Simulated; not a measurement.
# PIr2: one candidate structure, part 4 of 4

Where does PIr2 go from the start given, AlB2 type (P6/mmm, No. 191)?

DFT PBE, scalar-relativistic, plane waves, PAW.

## Step 9: The relaxation (the lower structure)

The input, input.yaml:

```yaml
crystal:
  lattice:
    - [4.137283547, 0.0, 0.0]
    - [-1.0726780555, 4.3660062853, 0.0]
    - [-0.0721499863, -0.9380476084, 5.115331069]
  atoms:
    - { symbol: P, position: [0.2409683709, 0.1018320295, 0.9652656518] }
    - { symbol: P, position: [0.747330672, 0.8966040832, 0.4322244271] }
    - { symbol: Ir, position: [0.8207064314, 0.2813192878, 0.813143579] }
    - { symbol: Ir, position: [0.6131800099, 0.3313871793, 0.3147931346] }
    - { symbol: Ir, position: [0.3920607671, 0.6695671954, 0.7364050376] }
    - { symbol: Ir, position: [0.1857537486, 0.7192902248, 0.2381681699] }
basis:
  ecutwfc: 420
kpoints:
  mp_grid: { grid: [10, 10, 8] }
hamiltonian:
  xc: pbe
scf:
  occupations: { method: gaussian, width: 0.1 }
output:
  forces: true
  stress: true
  eigenvalues: true
relax:
  adjacent_minimum: "off"
  f_tol: 0.01
  max_steps: 80
  cell: { stress_tol: 0.05 }
```

Command:

```bash
$ dft run input.yaml --threads 1 --pin off --max-ram 2560MiB --backend cpu --events-out ev --progress --plain --runs-dir out
```

The log of the run:

```text
Warning: RAYON_NUM_THREADS=1 ignored (pool sized by the plan → 1); use --threads N
Engine: dft, x86_64-unknown-linux-gnu
Pseudopotentials: kind: paw
Pseudopotential: P, paw, valence charge 5, recommended cutoff 420 eV (normal), P.paw
Pseudopotential: Ir, paw, valence charge 17, recommended cutoff 420 eV (normal), Ir.paw
Functional definition: PBE
  parameter kappa = 0.804
  parameter beta = 0.06672455060314922
  exchange = pbe_x(kappa = kappa, mu = beta*pi^2/3)
  correlation = pbe_c(beta = beta)
Crystal: 6 atoms, lattice volume = 92.400 Å³
Basis set: ecut = 420 eV, 1805 PW (Γ), exchange–correlation on 60×64×72 points (8 copies of the dense FFT grid, shifted against one another)
Bands: 47, of which v1, the nominal top of the filled ones, is band 39 counted from 1 (38 counted from 0)
Symmetry: 1 space group operations
Space group: P1 (ITA 1), of the structure as read, at distance tolerance 4.5e-5 Å
k-points: 404 of 800 (time reversal used)
Non-local potential: P, projectors of the file, l = 0: 2, l = 1: 2, l = 2: 2
Non-local potential: Ir, projectors of the file, l = 0: 3, l = 1: 2, l = 2: 2, l = 3: 1
PAW form: soft (Blöchl's): semilocal exchange-correlation on the pseudo side does not see the compensation charge
PAW one-centre angular grid: P, 110 points (default); XC on 64 Gauss nodes
PAW one-centre angular grid: Ir, 590 points (default); XC on 64 Gauss nodes
Initial density: superposition of atomic densities (neutral atoms: chi_scale 0, normalization atom), corrected by the library's trained network
Initial wavefunctions: pseudopotential atomic-orbital guess
Functional: x = pbe(κ = 0.804, μ = 0.2195149727645171), c = pbe(β = 0.06672455060314922)
SCF iter   1: F=—  HF=-49253.468381 eV  |F-HF|=—  |Δ(HF+E_count)|=         —  Δρ=1.07e-2  dr2=5.55e-2  ethr=1.77e-3  ⟨swp⟩=6.2  Hψ=72972  notcnv=0  defer=4
preconditioner: auto → Kerker (q_TF=auto, 2.652 Å⁻¹)  [metal: Δε(μ)=0.001 eV  Ē_g=7.256 eV  σ=0.100 eV  W_gap=0.01  n_scr=28 (ndim 8)  ℏωp=26.2 eV  f_vac=0.000  D(μ)=4.14/eV (n_scr^D=32)]
SCF iter   2: F=—  HF=-49253.466051 eV  |F-HF|=—  |Δ(HF+E_count)|=   2.33e-3  Δρ=5.91e-3  dr2=1.95e-2  ethr=7.11e-5  ⟨swp⟩=1.1  Hψ=22257  notcnv=0  defer=4
SCF iter   3: F=—  HF=-49253.465149 eV  |F-HF|=—  |Δ(HF+E_count)|=   9.02e-4  Δρ=6.81e-4  dr2=3.55e-4  ethr=2.50e-5  ⟨swp⟩=2.0  Hψ=26298  notcnv=0  defer=4
SCF iter   4: F=—  HF=-49253.465155 eV  |F-HF|=—  |Δ(HF+E_count)|=   6.46e-6  Δρ=1.82e-4  dr2=5.22e-5  ethr=4.55e-7  ⟨swp⟩=2.0  Hψ=27322  notcnv=0  defer=4
SCF iter   5: F=—  HF=-49253.465173 eV  |F-HF|=—  |Δ(HF+E_count)|=   1.79e-5  Δρ=6.03e-5  dr2=5.08e-6  ethr=6.70e-8  ⟨swp⟩=2.1  Hψ=27211  notcnv=0  defer=4
SCF iter   6: F=—  HF=-49253.465173 eV  |F-HF|=—  |Δ(HF+E_count)|=   1.69e-7  Δρ=1.45e-5  dr2=2.73e-7  ethr=6.52e-9  ⟨swp⟩=2.1  Hψ=25679  notcnv=0  defer=4
SCF iter   7: F=-49253.465173 eV  HF=-49253.465173 eV  |F-HF|=3.25e-9  |Δ(HF+E_count)|=   1.71e-8  Δρ=3.73e-6  dr2=1.99e-8  ethr=1.28e-10  ⟨swp⟩=8.9  Hψ=72732  notcnv=0
SCF 1 converged in 7 iterations: F = -49253.465173 eV  dr2 = 1.99e-8
relax step   1: F+E_penalty+E_count = -49253.46517322 eV  Δ(F+E_penalty+E_count) = +0.000e0 eV  max|allowed force component| = 3.912e-2 eV/Å  Δτ_max = 0.0000 Å  P = +0.002 GPa  Ω = 92.400 Å³  (7 SCF iters, dr2 threshold 1.00e-7 eV, accepted)
Crystal: 6 atoms, lattice volume = 92.323 Å³
Initial density: handed on by an earlier stage of this run
Initial wavefunctions: those handed on with the density
iter 1 solved again at ethr=3.94e-7 eV; its pass at ethr=3.10e-3 eV (dr2=3.07e-4 eV) is discarded
SCF iter   1: F=—  HF=-49253.465784 eV  |F-HF|=—  |Δ(HF+E_count)|=         —  Δρ=9.17e-4  dr2=2.97e-4  ethr=3.94e-7  ⟨swp⟩=3.0  Hψ=84077  notcnv=0
preconditioner: auto → Kerker (q_TF=auto, 2.653 Å⁻¹)  [metal: Δε(μ)=0.002 eV  Ē_g=7.260 eV  σ=0.100 eV  W_gap=0.01  n_scr=28 (ndim 8)  ℏωp=26.2 eV  f_vac=0.000  D(μ)=4.17/eV (n_scr^D=32)]
SCF iter   2: F=—  HF=-49253.465742 eV  |F-HF|=—  |Δ(HF+E_count)|=   4.16e-5  Δρ=5.05e-4  dr2=1.05e-4  ethr=3.81e-7  ⟨swp⟩=1.0  Hψ=18988  notcnv=0
SCF iter   3: F=—  HF=-49253.465724 eV  |F-HF|=—  |Δ(HF+E_count)|=   1.88e-5  Δρ=4.77e-5  dr2=2.40e-6  ethr=1.34e-7  ⟨swp⟩=2.6  Hψ=28988  notcnv=0
SCF iter   4: F=—  HF=-49253.465742 eV  |F-HF|=—  |Δ(HF+E_count)|=   1.83e-5  Δρ=1.01e-5  dr2=1.32e-7  ethr=3.07e-9  ⟨swp⟩=2.1  Hψ=26940  notcnv=0
iter 5 did not close the SCF: its close was put off for the readings that it lacked (scf_convergence_deferred on its scf_iter line)
SCF iter   5: F=-49253.465742 eV  HF=-49253.465742 eV  |F-HF|=1.51e-9  |Δ(HF+E_count)|=  5.17e-10  Δρ=2.44e-6  dr2=8.73e-9  ethr=1.70e-10  ⟨swp⟩=2.4  Hψ=27475  notcnv=0
SCF iter   6: F=-49253.465742 eV  HF=-49253.465742 eV  |F-HF|=2.91e-11  |Δ(HF+E_count)|=  8.00e-10  Δρ=6.76e-7  dr2=5.95e-10  ethr=1.12e-11  ⟨swp⟩=2.3  Hψ=56661  notcnv=0
SCF 2 converged in 6 iterations: F = -49253.465742 eV  dr2 = 5.95e-10
relax step   2: F+E_penalty+E_count = -49253.46574186 eV  Δ(F+E_penalty+E_count) = -5.686e-4 eV  max|allowed force component| = 2.275e-2 eV/Å  Δτ_max = 0.0066 Å  P = +0.095 GPa  Ω = 92.323 Å³  energy of the carried Pulay correction = +3.031e-5 eV  (6 SCF iters, dr2 threshold 9.56e-8 eV, accepted)
Crystal: 6 atoms, lattice volume = 92.368 Å³
iter 1 solved again at ethr=2.74e-7 eV; its pass at ethr=3.10e-3 eV (dr2=2.14e-4 eV) is discarded
SCF iter   1: F=—  HF=-49253.466029 eV  |F-HF|=—  |Δ(HF+E_count)|=         —  Δρ=7.68e-4  dr2=2.13e-4  ethr=2.74e-7  ⟨swp⟩=3.0  Hψ=81753  notcnv=0
preconditioner: auto → Kerker (q_TF=auto, 2.652 Å⁻¹)  [metal: Δε(μ)=0.002 eV  Ē_g=7.256 eV  σ=0.100 eV  W_gap=0.01  n_scr=28 (ndim 8)  ℏωp=26.2 eV  f_vac=0.000  D(μ)=4.16/eV (n_scr^D=32)]
SCF iter   2: F=—  HF=-49253.466004 eV  |F-HF|=—  |Δ(HF+E_count)|=   2.52e-5  Δρ=4.22e-4  dr2=7.30e-5  ethr=2.73e-7  ⟨swp⟩=1.0  Hψ=18988  notcnv=0
SCF iter   3: F=—  HF=-49253.466009 eV  |F-HF|=—  |Δ(HF+E_count)|=   5.77e-6  Δρ=3.78e-5  dr2=1.93e-6  ethr=9.36e-8  ⟨swp⟩=2.4  Hψ=29348  notcnv=0
iter 4 did not close the SCF: its close was put off for the readings that it lacked (scf_convergence_deferred on its scf_iter line)
SCF iter   4: F=-49253.466009 eV  HF=-49253.466009 eV  |F-HF|=4.03e-8  |Δ(HF+E_count)|=   2.34e-7  Δρ=1.01e-5  dr2=1.01e-7  ethr=2.47e-9  ⟨swp⟩=2.0  Hψ=26516  notcnv=0
iter 5 did not close the SCF: its close was put off for the readings that it lacked (scf_convergence_deferred on its scf_iter line)
SCF iter   5: F=-49253.466009 eV  HF=-49253.466009 eV  |F-HF|=2.98e-9  |Δ(HF+E_count)|=   2.98e-9  Δρ=2.09e-6  dr2=7.80e-9  ethr=1.30e-10  ⟨swp⟩=2.4  Hψ=27585  notcnv=0
SCF iter   6: F=-49253.466009 eV  HF=-49253.466009 eV  |F-HF|=1.02e-10  |Δ(HF+E_count)|=  1.16e-10  Δρ=5.64e-7  dr2=4.72e-10  ethr=1.00e-11  ⟨swp⟩=2.9  Hψ=57767  notcnv=0
SCF 3 converged in 6 iterations: F = -49253.466009 eV  dr2 = 4.72e-10
relax step   3: F+E_penalty+E_count = -49253.46600922 eV  Δ(F+E_penalty+E_count) = -2.674e-4 eV  max|allowed force component| = 9.764e-3 eV/Å  Δτ_max = 0.0055 Å  P = -0.056 GPa  Ω = 92.368 Å³  energy of the carried Pulay correction = +1.255e-5 eV  (6 SCF iters, dr2 threshold 1.31e-7 eV, accepted)
Crystal: 6 atoms, lattice volume = 92.328 Å³
Basis set: ecut = 420 eV, 1807 PW (Γ), exchange–correlation on 60×64×72 points (8 copies of the dense FFT grid, shifted against one another)
iter 1 solved again at ethr=1.61e-7 eV; its pass at ethr=3.10e-3 eV (dr2=1.26e-4 eV) is discarded
SCF iter   1: F=—  HF=-49253.466112 eV  |F-HF|=—  |Δ(HF+E_count)|=         —  Δρ=5.99e-4  dr2=1.18e-4  ethr=1.61e-7  ⟨swp⟩=3.0  Hψ=81792  notcnv=0
preconditioner: auto → Kerker (q_TF=auto, 2.653 Å⁻¹)  [metal: Δε(μ)=0.002 eV  Ē_g=7.259 eV  σ=0.100 eV  W_gap=0.01  n_scr=28 (ndim 8)  ℏωp=26.2 eV  f_vac=0.000  D(μ)=4.16/eV (n_scr^D=32)]
SCF iter   2: F=—  HF=-49253.466102 eV  |F-HF|=—  |Δ(HF+E_count)|=   1.06e-5  Δρ=3.28e-4  dr2=3.87e-5  ethr=1.52e-7  ⟨swp⟩=1.0  Hψ=18988  notcnv=0
SCF iter   3: F=—  HF=-49253.466116 eV  |F-HF|=—  |Δ(HF+E_count)|=   1.42e-5  Δρ=2.86e-5  dr2=7.68e-7  ethr=4.97e-8  ⟨swp⟩=2.0  Hψ=29271  notcnv=0
iter 4 did not close the SCF: its close was put off for the readings that it lacked (scf_convergence_deferred on its scf_iter line)
SCF iter   4: F=-49253.466116 eV  HF=-49253.466116 eV  |F-HF|=1.10e-8  |Δ(HF+E_count)|=   5.75e-8  Δρ=6.78e-6  dr2=3.81e-8  ethr=9.85e-10  ⟨swp⟩=2.4  Hψ=27753  notcnv=0
iter 5 did not close the SCF: its close was put off for the readings that it lacked (scf_convergence_deferred on its scf_iter line)
SCF iter   5: F=-49253.466116 eV  HF=-49253.466116 eV  |F-HF|=9.17e-10  |Δ(HF+E_count)|=   1.08e-9  Δρ=1.31e-6  dr2=2.67e-9  ethr=4.89e-11  ⟨swp⟩=2.3  Hψ=28389  notcnv=0
SCF iter   6: F=-49253.466116 eV  HF=-49253.466116 eV  |F-HF|=1.46e-11  |Δ(HF+E_count)|=  3.64e-11  Δρ=3.27e-7  dr2=1.36e-10  ethr=3.43e-12  ⟨swp⟩=2.7  Hψ=58001  notcnv=0
SCF 4 converged in 6 iterations: F = -49253.466116 eV  dr2 = 1.36e-10
relax step   4: F+E_penalty+E_count = -49253.46611578 eV  Δ(F+E_penalty+E_count) = -1.066e-4 eV  max|allowed force component| = 6.429e-3 eV/Å  Δτ_max = 0.0040 Å  P = +0.025 GPa  Ω = 92.328 Å³  energy of the carried Pulay correction = +2.826e-5 eV  (6 SCF iters, dr2 threshold 4.00e-8 eV, accepted)
Initial wavefunctions: pseudopotential atomic-orbital guess (no wavefunctions were taken with the density)
iter 1 solved again at ethr=2.13e-7 eV; its pass at ethr=3.10e-3 eV (dr2=1.66e-4 eV) is discarded
SCF iter   1: F=—  HF=-49253.466056 eV  |F-HF|=—  |Δ(HF+E_count)|=         —  Δρ=3.44e-5  dr2=3.40e-8  ethr=2.13e-7  ⟨swp⟩=3.3  Hψ=119649  notcnv=0
eigensolver tolerance schedule: the retry pair's looser diagonalisation over-reported the residual by 4881.43 of it (diagonalisation noise at 0.51 of the residual, at the tolerance the schedule requests for it); recorded, not acted on — ethr = c·dr2/N_el stays at c = 1.0e-1
SCF iter   2: F=—  HF=-49253.466084 eV  |F-HF|=—  |Δ(HF+E_count)|=   2.75e-5  Δρ=1.74e-5  dr2=8.33e-9  ethr=4.36e-11  ⟨swp⟩=3.0  Hψ=36647  notcnv=0
SCF iter   3: F=—  HF=-49253.466085 eV  |F-HF|=—  |Δ(HF+E_count)|=   1.10e-6  Δρ=7.17e-7  dr2=7.70e-11  ethr=1.07e-11  ⟨swp⟩=1.3  Hψ=22153  notcnv=0
iter 4 did not close the SCF: its close was put off for the readings that it lacked (scf_convergence_deferred on its scf_iter line)
SCF iter   4: F=-49253.466085 eV  HF=-49253.466085 eV  |F-HF|=7.28e-12  |Δ(HF+E_count)|=   1.36e-9  Δρ=1.37e-7  dr2=1.28e-11  ethr=1.00e-12  ⟨swp⟩=1.0  Hψ=18988  notcnv=0
iter 5 did not close the SCF: its close was put off for the readings that it lacked (scf_convergence_deferred on its scf_iter line)
SCF iter   5: F=-49253.466085 eV  HF=-49253.466085 eV  |F-HF|=7.28e-12  |Δ(HF+E_count)|=  7.28e-12  Δρ=2.71e-8  dr2=1.25e-12  ethr=1.00e-12  ⟨swp⟩=1.0  Hψ=18988  notcnv=0
iter 6 did not close the SCF: its close was put off for the readings that it lacked (scf_convergence_deferred on its scf_iter line)
SCF iter   6: F=-49253.466085 eV  HF=-49253.466085 eV  |F-HF|=2.18e-11  |Δ(HF+E_count)|=  7.28e-12  Δρ=7.95e-9  dr2=9.84e-14  ethr=1.00e-12  ⟨swp⟩=1.0  Hψ=18988  notcnv=0
iter 7 did not close the SCF: its close was put off for the readings that it lacked (scf_convergence_deferred on its scf_iter line)
SCF iter   7: F=-49253.466085 eV  HF=-49253.466085 eV  |F-HF|=1.46e-11  |Δ(HF+E_count)|=  1.46e-11  Δρ=1.65e-9  dr2=3.44e-15  ethr=1.00e-12  ⟨swp⟩=1.0  Hψ=18988  notcnv=0
SCF iter   8: F=-49253.466085 eV  HF=-49253.466085 eV  |F-HF|=1.46e-11  |Δ(HF+E_count)|=  1.46e-11  Δρ=4.61e-10  dr2=3.02e-16  ethr=1.00e-12  ⟨swp⟩=1.7  Hψ=43940  notcnv=0
SCF 5 converged in 8 iterations: F = -49253.466085 eV  dr2 = 3.02e-16
relax step   5: F+E_penalty+E_count = -49253.46608461 eV  Δ(F+E_penalty+E_count) = +3.117e-5 eV  max|allowed force component| = 6.423e-3 eV/Å  Δτ_max = 0.0000 Å  P = +0.025 GPa  Ω = 92.328 Å³  stress off target by 4.41e-2 GPa  SCF on the basis re-selected at this cell (its energy is not comparable with the rows above)  (8 SCF iters)
basis re-selected at this cell: Δ(F+E_penalty+E_count) = +3.117e-5 eV, ΔP = +0.000 GPa vs the last step (what re-selecting the basis moved, of the pressure what is left beyond the Pulay correction that the steps carried, after the strain that the cell walked since its last selection, with what the two solves' SCF thresholds leave and, on support functions, any second-order correction that the steps lacked; it is no measure of the basis error at this ecutwfc). This SCF's stress stands 4.41e-2 GPa from its target on what of the cell is left free (relax.cell.stress_tol is 5.00e-2 GPa) and its largest allowed force component is 6.42e-3 eV/Å (relax.f_tol is 1.00e-2 eV/Å): within both
SCF converged after 8 iterations
Free energy (F): -49253.466085 eV
Harris-Foulkes:  -49253.466085 eV  (|F-HF|=1.46e-11)
Internal energy: -49253.445289 eV  (E = F + TS)
E sigma→0 (E₀):  -49253.455687 eV
Entropy (-TS):   -0.020795 eV (-3.466 meV/atom)
Fermi energy:    18.583206 eV
--- Per-component energies (eV) ---
  E_band       = -670.574562
  E_kinetic    = 2642.532020
  E_local      = -6329.239237  (includes V_loc(G=0)·N_el)
  E_nonlocal   = 356.924241
  E_hartree    = 2464.184735
  E_xc         = -1197.050451
  E_vxc        = -1324.863572  (∫ρ·V_xc dr)
  E_paw        = -38033.288658  (= ΣΔE_a)
  E_vpaw       = -944.297742  (= ΣTr[D̂ρ^β])
  E_aug_tail   = 0.000256  (compensation charges beyond the density's cutoff)
  E_ewald      = -9157.508196
  E_smearing   = -0.020795  (= −TS)
  E_closure    = 0.000000  (closes the sum)
  Σ components = -49253.466085   (vs F -49253.466085, Δ=0.00e0)
--- Forces (eV/Å), atoms counted from 1 ---
  atom   1  P      0.00147734    -0.00183742    -0.00079678
  atom   2  P     -0.00073132     0.00361876    -0.00401512
  atom   3  Ir     0.00056371    -0.00156796     0.00642268
  atom   4  Ir     0.00030134    -0.00454864    -0.00247316
  atom   5  Ir    -0.00210991     0.00295766     0.00395656
  atom   6  Ir     0.00049884     0.00137761    -0.00309417
  max |Σ_I F_I| component: 5.34e-9 eV/Å
--- Stress (GPa, compression-positive) ---
        0.013282       0.002440      -0.019646
        0.002440       0.041350      -0.003413
       -0.019647      -0.003413       0.021798
  P = ⅓ Tr σ = 0.0255 GPa (0.255 kbar)
--- Band table (eV; the first three rows and the last of 404) ---
  k-point 0: bands = ["-73.8115", "-73.6898", "-73.6692", "-73.3749", "-30.9455", "-30.8683", "-30.7817", "-30.7236", "-30.6627", "-30.5901", "-30.5577", "-30.5100", "-30.4498", "-30.3022", "-30.2574", "-30.0276", "4.8396", "6.9327", "11.0450", "11.7014", "12.5194", "12.6680", "12.9717", "13.4353", "13.6831", "13.9333", "14.4767", "14.7274", "14.8493", "15.2635", "15.6476", "16.2578", "16.4403", "16.7594", "17.0013", "17.3952", "17.7993", "17.8289", "18.5488", "19.1299", "20.2361", "20.6121", "20.8980", "21.8129", "22.8930", "23.1396", "23.8182"]
  k-point 1: bands = ["-73.8115", "-73.6893", "-73.6698", "-73.3749", "-30.9424", "-30.8623", "-30.7766", "-30.7248", "-30.6628", "-30.5952", "-30.5568", "-30.5127", "-30.4523", "-30.3076", "-30.2556", "-30.0281", "4.9111", "6.8520", "11.0870", "11.7230", "12.3922", "12.5910", "12.8640", "13.4513", "13.6398", "14.1024", "14.5223", "14.8086", "14.8783", "15.2785", "15.5177", "16.2503", "16.5089", "16.6373", "17.0526", "17.4795", "17.6178", "18.1187", "18.5279", "19.2559", "20.2661", "20.5908", "20.9460", "21.6926", "22.7850", "23.0534", "23.7348"]
  k-point 2: bands = ["-73.8114", "-73.6878", "-73.6713", "-73.3750", "-30.9360", "-30.8442", "-30.7631", "-30.7291", "-30.6637", "-30.6077", "-30.5562", "-30.5192", "-30.4577", "-30.3210", "-30.2515", "-30.0291", "5.1149", "6.6261", "11.1857", "11.7981", "12.1628", "12.4117", "12.7146", "13.3499", "13.6403", "14.2364", "14.5955", "14.7758", "14.9683", "15.3386", "15.6308", "16.2085", "16.5527", "16.6804", "16.9975", "17.4987", "17.8082", "18.2817", "18.5224", "19.4955", "20.1098", "20.6371", "21.1232", "21.5695", "22.2814", "23.0272", "23.8768"]
  k-point 403: bands = ["-73.8104", "-73.6848", "-73.6748", "-73.3754", "-30.9544", "-30.7983", "-30.7803", "-30.7021", "-30.6692", "-30.6195", "-30.5738", "-30.5367", "-30.4669", "-30.3047", "-30.2630", "-30.0218", "6.6817", "6.7636", "10.7760", "11.3999", "11.6967", "12.4151", "13.3456", "13.4722", "13.8176", "14.1548", "14.2132", "14.7958", "14.8230", "15.4035", "15.7506", "16.1227", "16.2601", "16.5487", "16.7021", "17.0019", "17.2970", "17.4514", "17.9103", "18.8157", "19.2339", "19.5689", "19.9642", "20.4613", "22.8433", "23.7040", "25.3733"]
--- Relaxed structure (4 steps of the walk, 4 accepted, 1 SCFs on fresh bases) ---
  F+E_penalty+E_count = -49253.46608461 eV   max|allowed force component| = 6.423e-3 eV/Å   (the final SCF, on the basis selected at the relaxed cell)
  cell:  # Å, volume = 92.3284 Å³
    - [4.129165001395129, 0.0019392109664727148, 0.0045332720185745435]
    - [-1.068526734280182, 4.369202309104178, -0.009936109977190582]
    - [-0.06684315448721602, -0.9491404715641282, 5.118898003931719]
  atoms:
    - { symbol: P, position: [0.23917185845525732, 0.10317041007768868, 0.9669953076814132] }
    - { symbol: P, position: [0.7485443449712452, 0.8951368798900641, 0.43252942297231883] }
    - { symbol: Ir, position: [0.818806617167734, 0.2825436434164749, 0.8125692705029584] }
    - { symbol: Ir, position: [0.6150640104971855, 0.32950701551629746, 0.31532862931388417] }
    - { symbol: Ir, position: [0.39094907212380714, 0.6710988965004991, 0.7356259921417437] }
    - { symbol: Ir, position: [0.18746409668477063, 0.7185431545989756, 0.2369513773876822] }
```

It took 6.3 min on 1 thread of Intel Xeon 6975P-C (Granite Rapids), shared host; peak memory 1.4 GiB.

The steps of the relaxation:

| step | energy from step 1 (eV/cell) | largest force component (eV/Å) | pressure (GPa) | volume (Å³) |
| --- | --- | --- | --- | --- |
| 1 | 0.0000 | 0.0391 | 0.00 | 92.40 |
| 2 | -0.0006 | 0.0228 | 0.09 | 92.32 |
| 3 | -0.0008 | 0.0098 | -0.06 | 92.37 |
| 4 | -0.0009 | 0.0064 | 0.03 | 92.33 |
| 5 | -0.0009 | 0.0064 | 0.03 | 92.33 |

Step 1 is the start. Step 5 repeats the geometry before it on a plane-wave basis chosen anew for that cell, so its energy need not be comparable with the rows above.

|  | before | after | change |
| --- | --- | --- | --- |
| a (Å) | 4.137 | 4.129 | -0.2 % |
| b (Å) | 4.496 | 4.498 | 0.0 % |
| c (Å) | 5.201 | 5.207 | +0.1 % |
| α (°) | 99.89 | 100.15 | +0.3 % |
| β (°) | 90.79 | 90.68 | -0.1 % |
| γ (°) | 103.80 | 103.72 | -0.1 % |
| volume (Å³/atom) | 15.40 | 15.39 | -0.1 % |
| shortest distance (Å) | 2.270 | 2.274 | +0.2 % |
| space group (0.01 Å) | P1 | P1 | same |

## Step 10: What came out

This closing draws on all 4 parts.

Formation energies count from the elements, computed with the same settings in runs not shown here.

Rows marked E are candidates relaxed earlier by the same steps.

```
candidate                                                 start  space group at the end  atoms  volume (Å³/atom)  energy above the lowest (meV/atom)  gap on the mesh (eV)  formation energy (eV/atom)
       E1  structure reported for this formula (Fm-3m, No. 225)                   Fm-3m      3             14.52                                 0.0                  0.00                      -0.400
       A'                                    from a rattle test                      P1      6             15.39                               257.2                  0.00                      -0.143
       E2                       rutile type (P4_2/mnm, No. 136)                P4_2/mnm      6             16.28                               576.8                  0.00                      +0.177
        A                           AlB2 type (P6/mmm, No. 191)                  P6/mmm      3             15.12                              1036.3                  0.00                      +0.636
```

**Reading.** E1 (Fm-3m) is lowest, 257 meV/atom under A'. Other structures, not tried here, may lie lower. With -0.40 eV/atom the lowest lies under the elements, which doesn't yet make it stable against other compounds of them. The runs treat Ir without spin-orbit coupling.
